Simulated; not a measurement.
# Ca2MgN2: what changed settings do

The task: vary one input for Ca2MgN2 at random, run each variation, and where one fails, undo its changes one group at a time.

Method: DFT PBE, scalar-relativistic, plane waves, PAW for the reference; the trials change it, as their inputs show.

2 further runs of the same task are left out: 2 set aside as unsound or not needed.

**1. The starting structure**

The structure is monoclinic, space group C2/m (No. 12). The conventional cell has a = 6.211 Å, b = 3.597 Å, c = 8.231 Å, α = 90.00°, β = 90.08°, γ = 90.00°. Around Ca (site symmetry m) lie 3 N at 2.29 Å. Mg (site symmetry 2/m) is surrounded by 6 N at 2.44 to 2.45 Å. N (site symmetry m) is surrounded by 3 Ca at 2.29 Å and 3 Mg at 2.44 to 2.45 Å.

Cell or atoms stand a little off a more symmetric structure (P-3m1 at a tolerance of 0.3 Å), so results at this geometry aren't those of that ideal crystal.

Structure file:

```
Ca Mg N
1.0
     3.10553   -1.79874    0.00000
     3.10553    1.79874    0.00000
    -0.01191    0.00000    8.23097
Ca Mg N
2 1 2
Direct
  0.66628 0.66628 0.27556
  0.33372 0.33372 0.72444
  0.00000 0.00000 0.00000
  0.66779 0.66779 0.84165
  0.33221 0.33221 0.15835
```

Source of the structure: the Materials Project (structure only). It is taken as it stands there.

**2. The reference input**

input.yaml

```yaml
crystal:
  lattice:
    - [3.1055337007, -1.7987363718, 0.0]
    - [3.1055337007, 1.7987363718, 0.0]
    - [-0.0119057446, 0.0, 8.2309665291]
  atoms:
    - { symbol: Ca, position: [0.6662775, 0.6662775, 0.275563] }
    - { symbol: Ca, position: [0.3337225, 0.3337225, 0.724437] }
    - { symbol: Mg, position: [0.0, 0.0, 0.0] }
    - { symbol: "N", position: [0.667786, 0.667786, 0.841647] }
    - { symbol: "N", position: [0.332214, 0.332214, 0.158353] }
basis:
  ecutwfc: 420
kpoints:
  mp_grid: { grid: [6, 6, 2] }
hamiltonian:
  xc: pbe
scf:
  occupations: { method: gaussian, width: 0.1 }
output:
  forces: true
  stress: true
  eigenvalues: true
```

It was run beforehand and gave: -1265.6132 eV/atom at zero smearing, pressure -0.31 GPa, largest force 0.074 eV/Å, no gap on the mesh, in 7 SCF cycles and 1.8 s.

These settings were drawn at random to show what each does; none of the numbers is a converged property of the crystal. Energies are extrapolated to zero smearing. Many trials also carry a cap on SCF cycles, which stays when other changes are undone.

**3. Trial 1**

Changes to input.yaml since step 2:

```diff
@@ -14,3 +14,3 @@
 kpoints:
-  mp_grid: { grid: [6, 6, 2] }
+  mp_grid: { grid: [2, 2, 1] }
 hamiltonian:
@@ -18,3 +18,5 @@
 scf:
-  occupations: { method: gaussian, width: 0.1 }
+  occupations: { method: methfessel_paxton, width: 1.7 }
+  self_checks: high
+  max_iter: 91
 output:
```

Run with:

```sh
dft run input.yaml --threads 1 --pin off --max-ram 1331MiB --backend cpu --events-out ev --progress --plain --runs-dir out
```

The log of the run, cut to the lines that bear on the results:

```text
Warning: RAYON_NUM_THREADS=1 ignored (pool sized by the plan → 1); use --threads N
band count auto-derived: 32 (N_el = 40.0; filled up to band 20; 25 by the electrons, moments and atoms)
[...]
Pseudopotentials: kind: paw
Pseudopotential: Ca, paw, valence charge 10, recommended cutoff 420 eV (normal), Ca.paw
Pseudopotential: Mg, paw, valence charge 10, recommended cutoff 420 eV (normal), Mg.paw
Pseudopotential: N, paw, valence charge 5, recommended cutoff 420 eV (normal), N.paw
Functional definition: PBE
[...]
Crystal: 5 atoms, lattice volume = 91.957 Å³
Basis set: ecut = 420 eV, 1739 PW (Γ), exchange–correlation on 48×48×120 points (8 copies of the dense FFT grid, shifted against one another)
Bands: 32, of which v1, the nominal top of the filled ones, is band 20 counted from 1 (19 counted from 0)
Symmetry: 4 space group operations
Space group: C2/m (ITA 12), of the structure as read, at distance tolerance 4.5e-5 Å
k-points: 3 of 4
[...]
SCF iter   1: F=—  HF=-6327.638657 eV  |F-HF|=—  |Δ(HF+E_count)|=         —  Δρ=5.25e-3  dr2=7.29e-2  ethr=1.77e-3  ⟨swp⟩=8.7  Hψ=509  notcnv=0
[...]
SCF iter   7: F=-6327.632801 eV  HF=-6327.632801 eV  |F-HF|=2.28e-8  |Δ(HF+E_count)|=   1.41e-8  S|Δr|=    0.00e0  Δρ=5.65e-6  dr2=4.34e-8  ethr=2.50e-10  ⟨swp⟩=6.0  Hψ=393  notcnv=0
[...]
SCF converged after 7 iterations
Stability not checked: this state was not tested for a lower state beside it, because cold or Methfessel-Paxton smearing, or corrected tetrahedra, fill the levels in a way that the test cannot read (fill_not_monotonic; see scf.lower_state_search)
Free energy (F): -6327.632801 eV
[...]
E sigma→0 (E₀):  -6327.677608 eV
Entropy (-TS):   0.179228 eV (35.846 meV/atom)
Fermi energy:    6.782757 eV
Step filling:    the computed levels leave a gap of 0.0053 eV = 0.0 smearing widths at the electron count; against every level under it full and every level over it empty, smearing changes F+E_penalty+E_count by +100.766 meV and its σ→0 estimate by +55.960 meV
[...]
--- Forces (eV/Å), atoms counted from 1 ---
  atom   1  Ca    -0.00837467     0.00000000    -0.03126283
  atom   2  Ca     0.00837467    -0.00000000     0.03126283
  atom   3  Mg     0.00000000     0.00000000     0.00000000
  atom   4  N     -0.00944991     0.00000000     0.20787248
  atom   5  N      0.00944991     0.00000000    -0.20787248
[...]
--- Stress (GPa, compression-positive) ---
       -2.189881       0.000000      -0.033582
        0.000000      -2.171181       0.000000
       -0.033580       0.000000       1.244728
  P = ⅓ Tr σ = -1.0388 GPa (-10.388 kbar)
--- Band table (eV) ---
[...]
```

Run time: 0.83 s. Hardware: 1 thread of an x86-64 CPU, shared host; peak memory 0.35 GiB.

The run converges in 7 SCF iterations on 3 irreducible k-points: energy 77.7 meV per atom above the reference, pressure -1.04 GPa, largest force 0.208 eV/Å, no gap on the mesh.

**4. Trial 2**

Changes to input.yaml since step 2:

```diff
@@ -13,2 +13,3 @@
   ecutwfc: 420
+  precision: f64
 kpoints:
```

Run with:

```sh
dft run input.yaml --threads 1 --pin off --max-ram 1331MiB --backend cpu --events-out ev --progress --plain --runs-dir out
```

The log of the run, cut to the lines that bear on the results:

```text
[...]
SCF converged after 7 iterations
Free energy (F): -6328.074468 eV
[...]
E sigma→0 (E₀):  -6328.065953 eV
Entropy (-TS):   -0.017029 eV (-3.406 meV/atom)
Fermi energy:    6.313597 eV
[...]
--- Forces (eV/Å), atoms counted from 1 ---
  atom   1  Ca    -0.00318048     0.00000000    -0.07383892
  atom   2  Ca     0.00318048    -0.00000000     0.07383892
  atom   3  Mg     0.00000000     0.00000000    -0.00000000
  atom   4  N     -0.00392497     0.00000000    -0.01683783
  atom   5  N      0.00392497    -0.00000000     0.01683783
[...]
--- Stress (GPa, compression-positive) ---
       -0.469987       0.000000      -0.015395
        0.000000      -0.499292       0.000000
       -0.015395       0.000000       0.029899
  P = ⅓ Tr σ = -0.3131 GPa (-3.131 kbar)
--- Band table (eV; the first three rows and the last of 26) ---
  k-point 0: bands = ["-67.8811", "-34.6632", "-34.6205", "-34.6174", "-32.6360", "-32.6319", "-13.9775", "-13.9103", "-13.5514", "-13.5511", "-13.5478", "-13.5475", "-5.7083", "-5.0740", "3.3082", "5.3694", "5.5491", "5.5607", "5.5885", "5.7804", "5.7817", "10.4994", "10.6215", [...]
[...]
```

Run time: 2.2 s. Hardware: 1 thread of an x86-64 CPU, shared host; peak memory 0.4 GiB.

The run converges in 7 SCF iterations on 26 irreducible k-points: the reference's energy to 0.01 meV per atom, pressure -0.31 GPa, largest force 0.074 eV/Å, no gap on the mesh.

**5. Trial 3**

input.yaml

```yaml
crystal:
  lattice:
    - [3.1003491607, -1.7957334674, 0.0]
    - [3.1003491607, 1.7957334674, 0.0]
    - [-0.0118858685, 0.0, 8.217225324]
  atoms:
    - { symbol: Ca, position: [0.6662775, 0.6662775, 0.275563] }
    - { symbol: Ca, position: [0.3337225, 0.3337225, 0.724437] }
    - { symbol: Mg, position: [0.0, 0.0, 0.0] }
    - { symbol: "N", position: [0.667786, 0.667786, 0.841647] }
    - { symbol: "N", position: [0.332214, 0.332214, 0.158353] }
basis:
  ecutwfc: 550
kpoints:
  mp_grid: { grid: [6, 6, 2] }
hamiltonian:
  xc: rpbe
scf:
  occupations: { method: fixed }
  n_extra_bands: 5
  max_iter: 74
output:
  forces: true
  stress: true
  eigenvalues: true
```

Run with:

```sh
dft run input.yaml --threads 1 --pin off --max-ram 1331MiB --backend cpu --events-out ev --progress --plain --runs-dir out
```

The log of the run:

```text
Warning: RAYON_NUM_THREADS=1 ignored (pool sized by the plan → 1); use --threads N
scf.n_extra_bands = 5 over 20 filled bands (N_el = 40.0): the run solves 25 bands
Engine: dft, x86_64-unknown-linux-gnu
Pseudopotentials: kind: paw
Pseudopotential: Ca, paw, valence charge 10, recommended cutoff 420 eV (normal), Ca.paw
Pseudopotential: Mg, paw, valence charge 10, recommended cutoff 420 eV (normal), Mg.paw
Pseudopotential: N, paw, valence charge 5, recommended cutoff 420 eV (normal), N.paw
Functional definition: RPBE
  parameter kappa = 0.804
  parameter beta = 0.06672455060314922
  exchange = rpbe_x(kappa = kappa, mu = beta*pi^2/3)
  correlation = pbe_c(beta = beta)
Crystal: 5 atoms, lattice volume = 91.497 Å³
Basis set: ecut = 550 eV, 2671 PW (Γ), exchange–correlation on 60×60×128 points (8 copies of the dense FFT grid, shifted against one another)
Bands: 25, of which v1, the nominal top of the filled ones, is band 20 counted from 1 (19 counted from 0)
Symmetry: 4 space group operations
Space group: C2/m (ITA 12), of the structure as read, at distance tolerance 4.5e-5 Å
k-points: 26 of 72
Non-local potential: Ca, projectors of the file, l = 0: 3, l = 1: 2, l = 2: 2
Non-local potential: Mg, projectors of the file, l = 0: 3, l = 1: 2, l = 2: 1
Non-local potential: N, projectors of the file, l = 0: 2, l = 1: 2, l = 2: 1
PAW form: soft (Blöchl's): semilocal exchange-correlation on the pseudo side does not see the compensation charge
PAW frozen core: Ca, regenerated for the run's functional, and the local potential with it (the file was generated under x = pbe(κ = 0.804, μ = 0.2195149727645171), c = pbe(β = 0.06672455060314922))
PAW frozen core: Mg, regenerated for the run's functional, and the local potential with it (the file was generated under x = pbe(κ = 0.804, μ = 0.2195149727645171), c = pbe(β = 0.06672455060314922))
PAW frozen core: N, regenerated for the run's functional, and the local potential with it (the file was generated under x = pbe(κ = 0.804, μ = 0.2195149727645171), c = pbe(β = 0.06672455060314922))
PAW one-centre angular grid: Ca, 110 points (default); XC on 64 Gauss nodes
PAW one-centre angular grid: Mg, 110 points (default); XC on 64 Gauss nodes
PAW one-centre angular grid: N, 110 points (default); XC on 64 Gauss nodes
Initial density: superposition of atomic densities (neutral atoms: chi_scale 0, normalization atom), corrected by the library's trained network
Initial wavefunctions: pseudopotential atomic-orbital guess
Functional: x = rpbe, c = pbe(β = 0.06672455060314922)
SCF iter   1: F=—  HF=-6342.417255 eV  |F-HF|=—  |Δ(HF+E_count)|=         —  Δρ=8.94e-3  dr2=3.62e-1  ethr=1.77e-3  ⟨swp⟩=4.8  Hψ=2751  notcnv=0  defer=65
preconditioner: auto → Resta (q_TF=auto, 2.377 Å⁻¹)  ε∞=3.0  [insulator: Δε(μ)=0.193 eV  Ē_g=14.543 eV  n_scr=24 (ndim 8)  ℏωp=20.5 eV  f_vac=0.000  ε∞_Penn≈3.0]
SCF iter   2: F=—  HF=-6342.403375 eV  |F-HF|=—  |Δ(HF+E_count)|=   1.39e-2  Δρ=1.18e-2  dr2=2.40e-1  ethr=9.06e-4  ⟨swp⟩=2.0  Hψ=1027  notcnv=0  defer=76
SCF iter   3: F=—  HF=-6342.375362 eV  |F-HF|=—  |Δ(HF+E_count)|=   2.80e-2  Δρ=2.23e-3  dr2=6.98e-3  ethr=6.01e-4  ⟨swp⟩=2.0  Hψ=818  notcnv=0  defer=76
SCF iter   4: F=—  HF=-6342.375145 eV  |F-HF|=—  |Δ(HF+E_count)|=   2.17e-4  Δρ=1.37e-3  dr2=9.42e-4  ethr=1.75e-5  ⟨swp⟩=2.5  Hψ=885  notcnv=0  defer=78
SCF iter   5: F=—  HF=-6342.375170 eV  |F-HF|=—  |Δ(HF+E_count)|=   2.49e-5  Δρ=7.30e-4  dr2=2.64e-4  ethr=2.35e-6  ⟨swp⟩=1.5  Hψ=638  notcnv=0  defer=78
SCF iter   6: F=—  HF=-6342.375203 eV  |F-HF|=—  |Δ(HF+E_count)|=   3.32e-5  Δρ=7.23e-4  dr2=2.03e-4  ethr=6.59e-7  ⟨swp⟩=1.7  Hψ=681  notcnv=0  defer=34
SCF iter   7: F=—  HF=-6342.375250 eV  |F-HF|=—  |Δ(HF+E_count)|=   4.69e-5  Δρ=7.08e-4  dr2=1.79e-4  ethr=5.07e-7  ⟨swp⟩=1.0  Hψ=624  notcnv=0  defer=28
SCF iter   8: F=—  HF=-6342.375242 eV  |F-HF|=—  |Δ(HF+E_count)|=   8.24e-6  Δρ=6.40e-4  dr2=1.46e-4  ethr=4.47e-7  ⟨swp⟩=1.0  Hψ=624  notcnv=0  defer=28
SCF iter   9: F=—  HF=-6342.375225 eV  |F-HF|=—  |Δ(HF+E_count)|=   1.63e-5  Δρ=5.19e-4  dr2=9.74e-5  ethr=3.66e-7  ⟨swp⟩=1.0  Hψ=624  notcnv=0  defer=28
SCF iter  10: F=—  HF=-6342.375231 eV  |F-HF|=—  |Δ(HF+E_count)|=   5.48e-6  Δρ=8.39e-4  dr2=2.52e-4  ethr=2.43e-7  ⟨swp⟩=1.0  Hψ=650  notcnv=0  defer=29
[... 54 lines left out ...]
SCF iter  65: F=—  HF=-6342.375218 eV  |F-HF|=—  |Δ(HF+E_count)|=   1.14e-5  Δρ=7.73e-4  dr2=2.16e-4  ethr=2.09e-7  ⟨swp⟩=1.0  Hψ=624  notcnv=0  defer=29  recentre
SCF iter  66: F=—  HF=-6342.375217 eV  |F-HF|=—  |Δ(HF+E_count)|=   6.15e-7  Δρ=7.70e-4  dr2=2.15e-4  ethr=2.09e-7  ⟨swp⟩=1.0  Hψ=624  notcnv=0  defer=29
SCF iter  67: F=—  HF=-6342.375212 eV  |F-HF|=—  |Δ(HF+E_count)|=   4.84e-6  Δρ=5.33e-4  dr2=1.03e-4  ethr=2.09e-7  ⟨swp⟩=1.0  Hψ=624  notcnv=0  defer=29
SCF iter  68: F=—  HF=-6342.375208 eV  |F-HF|=—  |Δ(HF+E_count)|=   4.19e-6  Δρ=5.02e-4  dr2=9.12e-5  ethr=2.09e-7  ⟨swp⟩=1.0  Hψ=624  notcnv=0  defer=29
SCF iter  69: F=—  HF=-6342.375222 eV  |F-HF|=—  |Δ(HF+E_count)|=   1.34e-5  Δρ=7.91e-4  dr2=2.26e-4  ethr=2.09e-7  ⟨swp⟩=1.0  Hψ=624  notcnv=0  defer=29  recentre
SCF iter  70: F=—  HF=-6342.375217 eV  |F-HF|=—  |Δ(HF+E_count)|=   4.61e-6  Δρ=7.69e-4  dr2=2.14e-4  ethr=2.09e-7  ⟨swp⟩=1.0  Hψ=624  notcnv=0  defer=29
SCF iter  71: F=—  HF=-6342.375209 eV  |F-HF|=—  |Δ(HF+E_count)|=   8.48e-6  Δρ=5.05e-4  dr2=9.20e-5  ethr=2.09e-7  ⟨swp⟩=1.0  Hψ=624  notcnv=0  defer=29
SCF iter  72: F=—  HF=-6342.375209 eV  |F-HF|=—  |Δ(HF+E_count)|=   7.06e-7  Δρ=7.29e-4  dr2=1.92e-4  ethr=2.09e-7  ⟨swp⟩=7.6  Hψ=2943  notcnv=0
SCF iter  73: F=—  HF=-6342.375217 eV  |F-HF|=—  |Δ(HF+E_count)|=   8.04e-6  Δρ=5.67e-4  dr2=1.16e-4  ethr=2.09e-7  ⟨swp⟩=2.0  Hψ=1743  notcnv=0
SCF iter  74: F=—  HF=-6342.375208 eV  |F-HF|=—  |Δ(HF+E_count)|=   9.78e-6  Δρ=4.97e-4  dr2=8.94e-5  ethr=2.09e-7  ⟨swp⟩=1.2  Hψ=1454  notcnv=0
Error: did not converge after 74 iterations: dr2 = 8.94e-5 (threshold 1.00e-7), under the density mixer `msr1`, which `scf.mixing.algorithm: auto` chose by the deck's other keys (type `scf.mixing.algorithm: msr1` to keep it); at k-index 0, counted from 0 in this SCF's own list of k-points, the highest band that the last eigensolve's fill by count filled, 5.993427 eV, and the lowest that it left empty, 5.993570 eV, lay 1.426e-4 eV apart, the closest at any k-point: where those lie closer than the levels still move from one iteration to the next, and no symmetry of the run holds them equal, such a fill need not settle, and opposed starting moments at zero total moment, or else a narrow smearing, may settle it (`scf.occupations.method`, Limitations, in the input reference); raise `scf.max_iter`, which need not help a stalled SCF, or adjust the mixing (`scf.mixing`) or, under a smearing, its width (`scf.occupations.width`, in either direction: another width is another result); this SCF holds its density and magnetisation to the symmetry operations that it keeps, and cannot end on a state that breaks one of them: if the state sought breaks one, re-run with `crystal.symmetry.detect: false`, without `crystal.symmetry.time_reversal: true`, on a non-collinear deck whose state breaks time reversal, with `crystal.symmetry.time_reversal: false` beside it (there exact exchange or a DFT+U term alone can polarise the run; a magnetic state wants starting moments), where the deck allows it (that run may end on another state, and need not converge either); this run sums exchange and correlation on more points than the dense box has (`basis.xc_grid`), where a deck that converges on the dense box may not converge: try another level (where the key is left out runs that use forces, runs that use the stress, dielectric runs by a finite field, finite-displacement phonons, runs of phonons.displacement_patterns under a GGA or a meta-GGA, phonons by method: dfpt, dielectric runs by the response, runs on support functions, runs on PAW files under a meta-GGA or a hybrid on one, runs at kind: all_electron or under a hybrid on a GGA, runs under a text's formulas of a gradient, and runs on PAW files that evaluate rPW86 or Becke's exchange or LYP's correlation can take a finer level, which can go by the root key accuracy; a number is taken as typed), or, where it is served, `1`, the dense box, on which forces and the stress change with where the atoms sit on the grid; a lower level also moves a field's Born charges, by the response (dielectric, § Limitations, in the input reference) or by a finite field; under a meta-GGA, try another mixer (`scf.mixing.algorithm: anderson` or `broyden`); mind that the stability of the state on which such a run converges can go unchecked at the default of `scf.lower_state_search`; see `basis.xc_grid`, Limitations — the other mixer that `auto` picks from is left to try (`scf.mixing.algorithm: broyden`); it can need more iterations, either can converge an SCF that the other leaves open, and the two can end on different states; the input reference at `scf.mixing.algorithm` says more, and from which start to try it
```

Run time: 12 s. Hardware: 1 thread of an x86-64 CPU, shared host; peak memory 0.41 GiB.

The run stops unconverged after 74 SCF iterations.

(Continued in part 2 of 2.)
